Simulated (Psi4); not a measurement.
# CH6Ge (methyl germane): PBE0/def2-SVPD

What is the vertical ionisation energy of CH6Ge (methyl germane) at PBE0/def2-SVPD? 

The calculation is run with Psi4 1.11.

3 further runs of the same task are left out: 1 that didn't finish, 2 set aside as unsound or not needed.

**Experimental background.**

NIST CCCBDB quotes, for the gas: dipole moment 0.64 D.

The runs below are set against these values where they give the same quantity.

## 1. The structure to begin with

The species is CH6Ge (8 atoms), meant as a singlet with charge 0. As SMILES, `[CH3][GeH3]`. The shape is that of a PBE0-D4/def2-TZVP optimisation.

Bond lengths: C1–Ge2 1.953 Å, C1–H3 1.090 Å, C1–H4 1.090 Å, C1–H5 1.091 Å, Ge2–H6 1.539 Å, Ge2–H7 1.539 Å, Ge2–H8 1.539 Å. Some angles: C1–Ge2–H6 110.4°, C1–Ge2–H7 110.4°, C1–Ge2–H8 110.4°, Ge2–C1–H3 110.3°, Ge2–C1–H4 110.3°, Ge2–C1–H5 110.3°, H6–Ge2–H7 108.5°, H6–Ge2–H8 108.5°, H7–Ge2–H8 108.5°, H3–C1–H4 108.6°.

## 2. Energy and gradient at PBE0/def2-SVPD

Contents of calc.dat:

```
memory 1600 mb

molecule {
  0 1
  C     -0.310900     0.190300    -0.971400
  Ge     0.296900    -0.181900     0.846700
  H     -1.380100     0.404200    -0.976500
  H      0.218800     1.052200    -1.378400
  H     -0.124600    -0.669400    -1.616000
  H      0.030700     1.028200     1.760100
  H      1.807100    -0.479600     0.857700
  H     -0.445700    -1.401200     1.422100
  symmetry c1
  no_reorient
  no_com
}

set basis def2-SVPD
set puream true
set e_convergence 1e-09
set d_convergence 1e-08
set scf_type pk
set dft_radial_points 99
set dft_spherical_points 590

energy_value, wavefunction = gradient("pbe0", return_wfn=True)
oeprop(wavefunction, "WIBERG_LOWDIN_INDICES", "LOWDIN_CHARGES", "QUADRUPOLE", title="PBE0")
```

Launch:

```bash
$ psi4 calc.dat calc.out -n 1
```

calc.out:

```text
[...]
  Running in c1 symmetry.
[...]
  Nuclear repulsion =  119.994906959666309
[...]
  Multiplicity = 1
[...]
  Nalpha       = 22
  Nbeta        = 22
[...]
    Number of basis functions: 106
[...]
   @RKS iter   1: -2116.58334356631576   -1.97739e+00   2.33446e-02 ADIIS/DIIS
[...]
   @RKS iter  10: -2118.10378163581208   -2.13731e-11   4.61642e-09 DIIS
[...]
    Orbital Energies [Eh]
    ---------------------
    Doubly Occupied:
       1A   -399.049127     2A    -49.889870     3A    -44.384129
       4A    -44.384129     5A    -44.383930     6A    -10.230285
       7A     -6.271829     8A     -4.428596     9A     -4.428596
      10A     -4.428082    11A     -1.225162    12A     -1.225162
      13A     -1.224720    14A     -1.222355    15A     -1.222355
      16A     -0.715338    17A     -0.547316    18A     -0.424205
      19A     -0.424180    20A     -0.337789    21A     -0.337779
      22A     -0.329392
[...]
  @RKS Final Energy: -2118.10378163581208
   => Energetics <=
    Nuclear Repulsion Energy =            119.9949069596663094
    One-Electron Energy =               -3188.3086243590478261
    Two-Electron Energy =                1015.4092654287538835
    DFT Exchange-Correlation Energy =     -65.1993296651845355
    Empirical Dispersion Energy =           0.0000000000000000
    VV10 Nonlocal Energy =                  0.0000000000000000
    Total Energy =                      -2118.1037816358120836
[...]
  -Total Gradient:
     Atom            X                  Y                   Z
    ------   -----------------  -----------------  -----------------
       1       -0.001941141346     0.001224280112    -0.005623505131
       2       -0.000099703063     0.000029692955    -0.000267243001
       3        0.005396019806    -0.001122582421     0.000327982635
       4       -0.002495758699    -0.004296920863     0.002303264492
       5       -0.000811979843     0.004107746389     0.003438109543
       6        0.000033716044    -0.000157718937    -0.000110662294
       7       -0.000196083020     0.000039747723     0.000008427104
       8        0.000114815010     0.000175511869    -0.000076992805
[...]
 Multipole Moments:
 ------------------------------------------------------------------------------------
     Multipole            Electronic (a.u.)      Nuclear  (a.u.)        Total (a.u.)
 ------------------------------------------------------------------------------------
 L = 1.  Multiply by 2.5417464519 to convert [e a0] to [Debye]
 Dipole X            :        -14.7158183           14.6295038           -0.0863145
 Dipole Y            :          9.0187520           -8.9659946            0.0527574
 Dipole Z            :        -40.5754135           40.3173069           -0.2581066
 Magnitude           :                                                    0.2772229
 L = 2.  Multiply by 1.3450342976 to convert [e a0^2] to [Debye ang]
 Quadrupole XX       :        -51.8669810           31.5468452          -20.3201358
 Quadrupole XY       :          9.0961984           -9.0633395            0.0328590
[...]
```

Wall time 42 s (1 thread of AMD EPYC 7R43 (Zen 3), shared host); peak memory 0.67 GiB.

## 3. The doublet cation at the same level

Contents of job.dat:

```
memory 1600 MB

molecule {
  1 2
  C     -0.310900     0.190300    -0.971400
  Ge     0.296900    -0.181900     0.846700
  H     -1.380100     0.404200    -0.976500
  H      0.218800     1.052200    -1.378400
  H     -0.124600    -0.669400    -1.616000
  H      0.030700     1.028200     1.760100
  H      1.807100    -0.479600     0.857700
  H     -0.445700    -1.401200     1.422100
  symmetry c1
}

set reference uks
set puream true
set e_convergence 1e-09
set d_convergence 1e-08
set scf_type pk
set dft_radial_points 99
set dft_spherical_points 590
set maxiter 100

e, wfn = gradient('pbe0/def2-SVPD', return_wfn=True)
print_variables()
```

Launch:

```bash
$ psi4 -n 1 job.dat job.out
```

job.out, shortened:

```text
[...]
  Running in c1 symmetry.
[...]
  Nuclear repulsion =  119.994906959666309
[...]
  Multiplicity = 2
[...]
  Nalpha       = 22
  Nbeta        = 21
[...]
    Number of basis functions: 106
[...]
   @UKS iter   1: -2116.34840441784308   -1.74244e+00   2.26605e-02 ADIIS/DIIS
[...]
   @UKS iter  25: -2117.69047448430092   -3.86535e-11   3.52670e-09 DIIS
[...]
   @S^2 Observed:                7.537309417E-01
[...]
  @UKS Final Energy: -2117.69047448430092
   => Energetics <=
    Nuclear Repulsion Energy =            119.9949069596663094
    One-Electron Energy =               -3176.3209448313964458
    Two-Electron Energy =                1003.6022269525163892
    DFT Exchange-Correlation Energy =     -64.9666635650872166
    Empirical Dispersion Energy =           0.0000000000000000
    VV10 Nonlocal Energy =                  0.0000000000000000
    Total Energy =                      -2117.6904744843009212
[...]
 Multipole Moments:
 ------------------------------------------------------------------------------------
     Multipole            Electronic (a.u.)      Nuclear  (a.u.)        Total (a.u.)
 ------------------------------------------------------------------------------------
 L = 1.  Multiply by 2.5417464519 to convert [e a0] to [Debye]
 Dipole X            :          1.5527191           -1.9366215           -0.3839023
 Dipole Y            :         -0.9504929            1.1858883            0.2353954
 Dipole Z            :          4.6452309           -5.7931803           -1.1479494
 Magnitude           :                                                    1.2331179
[...]
  -Total Gradient:
     Atom            X                  Y                   Z
    ------   -----------------  -----------------  -----------------
       1        0.028080355627    -0.017206140812     0.084114028483
       2       -0.026941952765     0.016535503012    -0.080465504670
       3        0.010375868744     0.000607986171    -0.019456091028
       4       -0.014876471728    -0.009601110687    -0.013116655036
       5       -0.009482885628     0.017531341095    -0.009422114535
       6        0.006075052171    -0.008063947725     0.011088358839
       7       -0.001257027369    -0.001804706404     0.014796054122
       8        0.008027109931     0.002000759447     0.012461770194
[...]
```

It took 1.8 min on 1 thread of AMD EPYC 7R43 (Zen 3), shared host; peak memory 0.67 GiB.

## 4. Summary of results

Level: PBE0/def2-SVPD.

```
                                          quantity           value
                       singlet CH6Ge: total energy  -2118.10378 Eh
                      singlet CH6Ge: dipole moment          0.70 D
                        singlet CH6Ge: HOMO energy        -8.96 eV
                        singlet CH6Ge: LUMO energy         0.38 eV
                      singlet CH6Ge: HOMO–LUMO gap         9.34 eV
           singlet CH6Ge: largest force on an atom      0.312 eV/Å
                      doublet cation: total energy  -2117.69047 Eh
doublet cation: HOMO energy (highest over α and β)       -15.40 eV
 doublet cation: LUMO energy (lowest over α and β)       -13.50 eV
                              doublet cation: ⟨S²⟩           0.754
          doublet cation: largest force on an atom      4.645 eV/Å
vertical ionisation energy (to the doublet cation)       11.247 eV
```

In words: Removing an electron at fixed nuclei costs 11.25 eV (259 kcal/mol). The largest force (singlet CH6Ge) is 0.31 eV/Å: the shape isn't a stationary point for this species at this level. −ε(HOMO) before ionisation, 8.96 eV, is 2.28 eV below this ionisation energy. At PBE0/def2-SVPD: Experiment gives 0.64 D for the dipole moment (NIST CCCBDB), so the computed value is 0.06 D (10 %) too high.
